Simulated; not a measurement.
# SiTeF₃ radical: a short trajectory

Aim: follow SiTeF₃ radical for 50 steps with a Langevin thermostat (1000 K) and see how far bonds stretch and how energy moves between motion and potential.

The runs use an electronic-structure code, Gaussian basis; PBE/def2-SVP with D4 dispersion.

## Step 1: The relaxed structure

An earlier PBE0-D4 in a triple-zeta def2 set relaxation fixed the geometry. Te takes the def2 core potential; no spin-orbit term is included.

SMILES `F[Si](F)(F)[Te]`, 5 atoms, charge 0, spin multiplicity 2.

Atoms are counted from 1 here; the program's logs count them from 0.

Bond lengths: F1–Si2 1.576 Å, Si2–F3 1.577 Å, Si2–F4 1.576 Å, Si2–Te5 2.452 Å. Angles: F1–Si2–F3 108.0°, F1–Si2–F4 106.0°, F1–Si2–Te5 113.0°, F3–Si2–F4 108.1°, F3–Si2–Te5 108.7°, F4–Si2–Te5 112.9°.

## Step 2: The run

Contents of in.yaml:

```yaml
crystal:
  periodic: [false, false, false]
  atoms:
    - {symbol: F, position_ang: [0.044565, -0.014582, 1.633055]}
    - {symbol: Si, position_ang: [0.091204, -0.111335, 0.060637]}
    - {symbol: F, position_ang: [-0.499037, -1.511787, -0.358746]}
    - {symbol: F, position_ang: [1.617735, -0.087588, -0.330712]}
    - {symbol: Te, position_ang: [-1.204667, 1.651691, -1.045734]}
basis:
  gaussian: {orbitals: def2-SVP}
magnetization: {spin_polarized: false, initial_magnetization: 1}
hamiltonian: {xc: {name: PBE}, dispersion: d4}
md: {timestep: 0.5 fs, n_steps: 50, ensemble: nvt_langevin, temperature: 1000, initial_velocities: maxwell_boltzmann, friction: 0.01, seed: 27}
```

Started as:

```bash
> dft run in.yaml --threads 4 --pin off --events-out ev --progress --plain --max-ram 10444MiB
```

Log:

```text
Functional definition: PBE
  name "PBE"
  cite "Perdew, Burke & Ernzerhof, Phys. Rev. Lett. 77, 3865 (1996) doi:10.1103/PhysRevLett.77.3865"
  parent pbe
  parameter kappa = 0.804
  parameter beta = 0.06672455060314922
  exchange = pbe_x(kappa = kappa, mu = beta*pi^2/3)
  correlation = pbe_c(beta = beta)
960 factors; their error is unknown
mean field evaluation 1: about -23301.5043 eV, gradient 5.1e1 eV
mean field evaluation 2: about -23272.9150 eV, gradient 1.2e2 eV
mean field evaluation 4: about -23305.2130 eV, gradient 6.2e0 eV
mean field evaluation 8: about -23305.2934 eV, gradient 1.8e0 eV
mean field evaluation 16: about -23305.3140 eV, gradient 1.6e-2 eV
mean field evaluation 32: about -23305.2578 eV, gradient 2.2e-8 eV
mean field evaluation 64: about -23305.2799 eV, gradient 1.3e0 eV
mean field -23305.25779612 eV, -856.4524271363 hartree, gradient 2.3e-8 eV, S^2 0.750000; 4 other end points of the search recorded, 0 dependent functions left out
the calculation of the forces begins
reference -23305.25782374 eV, -856.4524281514 hartree; 33, 32 occupied and 53, 54 virtual orbitals, 960 factors
md step     0: t =     0.00 fs  T =   800.0 K  F+E_penalty+E_count = -23305.40777841 eV  E_kin = 0.517040 eV  (226 SCF iters)
these checks for a lower state are left out or cut short: starts, cluster_reference, orbital_swaps, neighbouring_geometries, increment
960 factors; their error is unknown
mean field -23305.24428913 eV, -856.4519307634 hartree, gradient 7.7e-9 eV, S^2 0.750000; 0 other end points of the search recorded, 0 dependent functions left out
the calculation of the forces begins
reference -23305.24431675 eV, -856.4519317785 hartree; 33, 32 occupied and 53, 54 virtual orbitals, 960 factors
md step     1: t =     0.50 fs  T =   826.8 K  F+E_penalty+E_count = -23305.39432508 eV  E_kin = 0.534337 eV  (85 SCF iters)
these checks for a lower state are left out or cut short: starts, cluster_reference, orbital_swaps, neighbouring_geometries, increment
960 factors; their error is unknown
mean field evaluation 96: about -23305.2280 eV, gradient 5.3e-5 eV
mean field -23305.22799848 eV, -856.4513320932 hartree, gradient 1.6e-8 eV, S^2 0.750000; 0 other end points of the search recorded, 0 dependent functions left out
the calculation of the forces begins
reference -23305.22802610 eV, -856.4513331083 hartree; 33, 32 occupied and 53, 54 virtual orbitals, 960 factors
md step     2: t =     1.00 fs  T =   811.6 K  F+E_penalty+E_count = -23305.37808004 eV  E_kin = 0.524534 eV  (75 SCF iters)
[... from here on, the SCF cycles and remarks between the steps are left out ...]
md step     3: t =     1.50 fs  T =   777.3 K  F+E_penalty+E_count = -23305.36109354 eV  E_kin = 0.502348 eV  (84 SCF iters)
md step     4: t =     2.00 fs  T =   808.4 K  F+E_penalty+E_count = -23305.34389073 eV  E_kin = 0.522454 eV  (74 SCF iters)
md step     5: t =     2.50 fs  T =   765.8 K  F+E_penalty+E_count = -23305.32615219 eV  E_kin = 0.494925 eV  (75 SCF iters)
md step     6: t =     3.00 fs  T =   651.8 K  F+E_penalty+E_count = -23305.30758491 eV  E_kin = 0.421253 eV  (71 SCF iters)
md step     7: t =     3.50 fs  T =   656.2 K  F+E_penalty+E_count = -23305.28929139 eV  E_kin = 0.424128 eV  (72 SCF iters)
md step     8: t =     4.00 fs  T =   702.4 K  F+E_penalty+E_count = -23305.27131757 eV  E_kin = 0.453956 eV  (72 SCF iters)
md step     9: t =     4.50 fs  T =   775.4 K  F+E_penalty+E_count = -23305.25297919 eV  E_kin = 0.501153 eV  (69 SCF iters)
md step    10: t =     5.00 fs  T =   725.9 K  F+E_penalty+E_count = -23305.23533882 eV  E_kin = 0.469139 eV  (69 SCF iters)
md step    11: t =     5.50 fs  T =   651.6 K  F+E_penalty+E_count = -23305.22042054 eV  E_kin = 0.421102 eV  (47 SCF iters)
md step    12: t =     6.00 fs  T =   623.5 K  F+E_penalty+E_count = -23305.20888495 eV  E_kin = 0.402988 eV  (45 SCF iters)
md step    13: t =     6.50 fs  T =   576.0 K  F+E_penalty+E_count = -23305.19850294 eV  E_kin = 0.372290 eV  (48 SCF iters)
md step    14: t =     7.00 fs  T =   539.1 K  F+E_penalty+E_count = -23305.19164410 eV  E_kin = 0.348400 eV  (49 SCF iters)
md step    15: t =     7.50 fs  T =   528.9 K  F+E_penalty+E_count = -23305.18991386 eV  E_kin = 0.341841 eV  (47 SCF iters)
md step    16: t =     8.00 fs  T =   557.7 K  F+E_penalty+E_count = -23305.19050062 eV  E_kin = 0.360416 eV  (49 SCF iters)
md step    17: t =     8.50 fs  T =   573.0 K  F+E_penalty+E_count = -23305.19480386 eV  E_kin = 0.370303 eV  (50 SCF iters)
md step    18: t =     9.00 fs  T =   629.1 K  F+E_penalty+E_count = -23305.20323345 eV  E_kin = 0.406596 eV  (47 SCF iters)
md step    19: t =     9.50 fs  T =   633.5 K  F+E_penalty+E_count = -23305.21378714 eV  E_kin = 0.409440 eV  (50 SCF iters)
md step    20: t =    10.00 fs  T =   671.6 K  F+E_penalty+E_count = -23305.22541977 eV  E_kin = 0.434057 eV  (47 SCF iters)
md step    21: t =    10.50 fs  T =   771.4 K  F+E_penalty+E_count = -23305.23700676 eV  E_kin = 0.498527 eV  (46 SCF iters)
md step    22: t =    11.00 fs  T =   748.2 K  F+E_penalty+E_count = -23305.24712824 eV  E_kin = 0.483593 eV  (45 SCF iters)
md step    23: t =    11.50 fs  T =   826.1 K  F+E_penalty+E_count = -23305.25700104 eV  E_kin = 0.533897 eV  (44 SCF iters)
md step    24: t =    12.00 fs  T =   761.7 K  F+E_penalty+E_count = -23305.26686649 eV  E_kin = 0.492256 eV  (50 SCF iters)
md step    25: t =    12.50 fs  T =   787.7 K  F+E_penalty+E_count = -23305.27540693 eV  E_kin = 0.509059 eV  (50 SCF iters)
md step    26: t =    13.00 fs  T =   762.7 K  F+E_penalty+E_count = -23305.28205419 eV  E_kin = 0.492957 eV  (50 SCF iters)
md step    27: t =    13.50 fs  T =   752.2 K  F+E_penalty+E_count = -23305.28690462 eV  E_kin = 0.486153 eV  (49 SCF iters)
md step    28: t =    14.00 fs  T =   739.2 K  F+E_penalty+E_count = -23305.28938365 eV  E_kin = 0.477733 eV  (49 SCF iters)
md step    29: t =    14.50 fs  T =   750.2 K  F+E_penalty+E_count = -23305.28856121 eV  E_kin = 0.484829 eV  (46 SCF iters)
md step    30: t =    15.00 fs  T =   844.4 K  F+E_penalty+E_count = -23305.28408014 eV  E_kin = 0.545713 eV  (47 SCF iters)
md step    31: t =    15.50 fs  T =   835.2 K  F+E_penalty+E_count = -23305.27621968 eV  E_kin = 0.539766 eV  (48 SCF iters)
md step    32: t =    16.00 fs  T =   810.6 K  F+E_penalty+E_count = -23305.26557890 eV  E_kin = 0.523918 eV  (48 SCF iters)
md step    33: t =    16.50 fs  T =   670.2 K  F+E_penalty+E_count = -23305.25297228 eV  E_kin = 0.433139 eV  (42 SCF iters)
md step    34: t =    17.00 fs  T =   609.1 K  F+E_penalty+E_count = -23305.23995467 eV  E_kin = 0.393645 eV  (45 SCF iters)
md step    35: t =    17.50 fs  T =   618.9 K  F+E_penalty+E_count = -23305.22690654 eV  E_kin = 0.399979 eV  (46 SCF iters)
md step    36: t =    18.00 fs  T =   612.0 K  F+E_penalty+E_count = -23305.21342976 eV  E_kin = 0.395533 eV  (46 SCF iters)
md step    37: t =    18.50 fs  T =   569.9 K  F+E_penalty+E_count = -23305.19930329 eV  E_kin = 0.368331 eV  (45 SCF iters)
md step    38: t =    19.00 fs  T =   583.5 K  F+E_penalty+E_count = -23305.18426465 eV  E_kin = 0.377110 eV  (46 SCF iters)
md step    39: t =    19.50 fs  T =   546.3 K  F+E_penalty+E_count = -23305.16947310 eV  E_kin = 0.353062 eV  (47 SCF iters)
md step    40: t =    20.00 fs  T =   540.8 K  F+E_penalty+E_count = -23305.15490362 eV  E_kin = 0.349516 eV  (44 SCF iters)
md step    41: t =    20.50 fs  T =   551.9 K  F+E_penalty+E_count = -23305.14063779 eV  E_kin = 0.356709 eV  (44 SCF iters)
md step    42: t =    21.00 fs  T =   568.4 K  F+E_penalty+E_count = -23305.12729726 eV  E_kin = 0.367366 eV  (49 SCF iters)
md step    43: t =    21.50 fs  T =   576.8 K  F+E_penalty+E_count = -23305.11524511 eV  E_kin = 0.372809 eV  (50 SCF iters)
md step    44: t =    22.00 fs  T =   573.7 K  F+E_penalty+E_count = -23305.10482443 eV  E_kin = 0.370785 eV  (50 SCF iters)
md step    45: t =    22.50 fs  T =   636.0 K  F+E_penalty+E_count = -23305.09508727 eV  E_kin = 0.411067 eV  (51 SCF iters)
md step    46: t =    23.00 fs  T =   622.9 K  F+E_penalty+E_count = -23305.08680403 eV  E_kin = 0.402581 eV  (50 SCF iters)
md step    47: t =    23.50 fs  T =   629.2 K  F+E_penalty+E_count = -23305.07942241 eV  E_kin = 0.406637 eV  (50 SCF iters)
md step    48: t =    24.00 fs  T =   589.9 K  F+E_penalty+E_count = -23305.07152864 eV  E_kin = 0.381250 eV  (50 SCF iters)
md step    49: t =    24.50 fs  T =   589.4 K  F+E_penalty+E_count = -23305.06539906 eV  E_kin = 0.380899 eV  (50 SCF iters)
these checks for a lower state are left out or cut short: starts, cluster_reference, orbital_swaps, neighbouring_geometries, increment
960 factors; their error is unknown
mean field -23304.91470355 eV, -856.4398187167 hartree, gradient 1.1e-6 eV, S^2 0.750000; 0 other end points of the search recorded, 0 dependent functions left out
the calculation of the forces begins
reference -23304.91473049 eV, -856.4398197069 hartree; 33, 32 occupied and 53, 54 virtual orbitals, 960 factors
960 factors; their error is unknown
mean field evaluation 672: about -23304.9712 eV, gradient 1.6e-2 eV
mean field evaluation 704: about -23258.4318 eV, gradient 7.0e1 eV
mean field -23304.91470355 eV, -856.4398187167 hartree, gradient 1.1e-6 eV, S^2 0.750000; 5 other end points of the search recorded, 0 dependent functions left out
the calculation of the forces begins
reference -23304.91473049 eV, -856.4398197069 hartree; 33, 32 occupied and 53, 54 virtual orbitals, 960 factors
md step    50: t =    25.00 fs  T =   595.1 K  F+E_penalty+E_count = -23305.06170133 eV  E_kin = 0.384616 eV  (149 SCF iters)
Total energy: -23305.06172827 eV, -856.4452217757 hartree
Atom 0 at     0.185462     0.067968     1.692506 Å, force    -0.927254    -0.357388    -2.042323 eV/Å
Atom 1 at     0.028653    -0.124337    -0.001073 Å, force     3.088046     0.110105     2.981061 eV/Å
Atom 2 at    -0.642947    -1.586431    -0.280371 Å, force     0.448473     0.449288    -0.036286 eV/Å
Atom 3 at     1.725663     0.015048    -0.216289 Å, force    -2.350863    -0.509940    -0.588306 eV/Å
Atom 4 at    -1.225666     1.608250    -1.121373 Å, force    -0.258402     0.307935    -0.314147 eV/Å
Dipole moment:    -0.392405     0.287876    -0.394840 e Å
```

It took 39 s on 4 threads of AMD EPYC 9R45, shared host.

## Step 3: The trajectory

One row in 4; energies are counted from the first frame:

```tsv
time (fs)	T (K)	potential (meV)	Si2–F4 (Å)
0.0	800	0.0	1.576
2.0	808	63.9	1.551
4.0	702	136.5	1.535
6.0	624	198.9	1.529
8.0	558	217.3	1.535
10.0	672	182.4	1.552
12.0	762	140.9	1.576
14.0	739	118.4	1.602
16.0	811	142.2	1.629
18.0	612	194.3	1.654
20.0	541	252.9	1.678
22.0	574	303.0	1.696
24.0	590	336.2	1.711
```

Positions (Å) and forces (eV/Å) at 25.0 fs:

```xyz
5

F     0.185    0.068    1.693   -0.927   -0.357   -2.042
Si    0.029   -0.124   -0.001    3.088    0.110    2.981
F    -0.643   -1.586   -0.280    0.448    0.449   -0.036
F     1.726    0.015   -0.216   -2.351   -0.510   -0.588
Te   -1.226    1.608   -1.121   -0.258    0.308   -0.314
```

## Step 4: Results

| quantity | value |
| --- | --- |
| length | 50 steps of 0.5 fs |
| temperature, first and last frame | 800, 595 K |
| temperature, second half | mean 653 K, from 541 to 844 K |
| swing of the potential | 346 meV |
| range of Si2–F4 | 1.529 to 1.716 Å |

From 800 K at the start the temperature swings between 529 and 844 K: with 5 atoms it has no steady value yet; energy flows between kinetic and potential parts, and any thermostat adds or takes heat. The first value differs from the one set because the log counts other degrees of freedom than the draw of velocities did. Si2–F4 swings most, by 0.19 Å; no bond breaks. A run of 25 fs gives no averages.
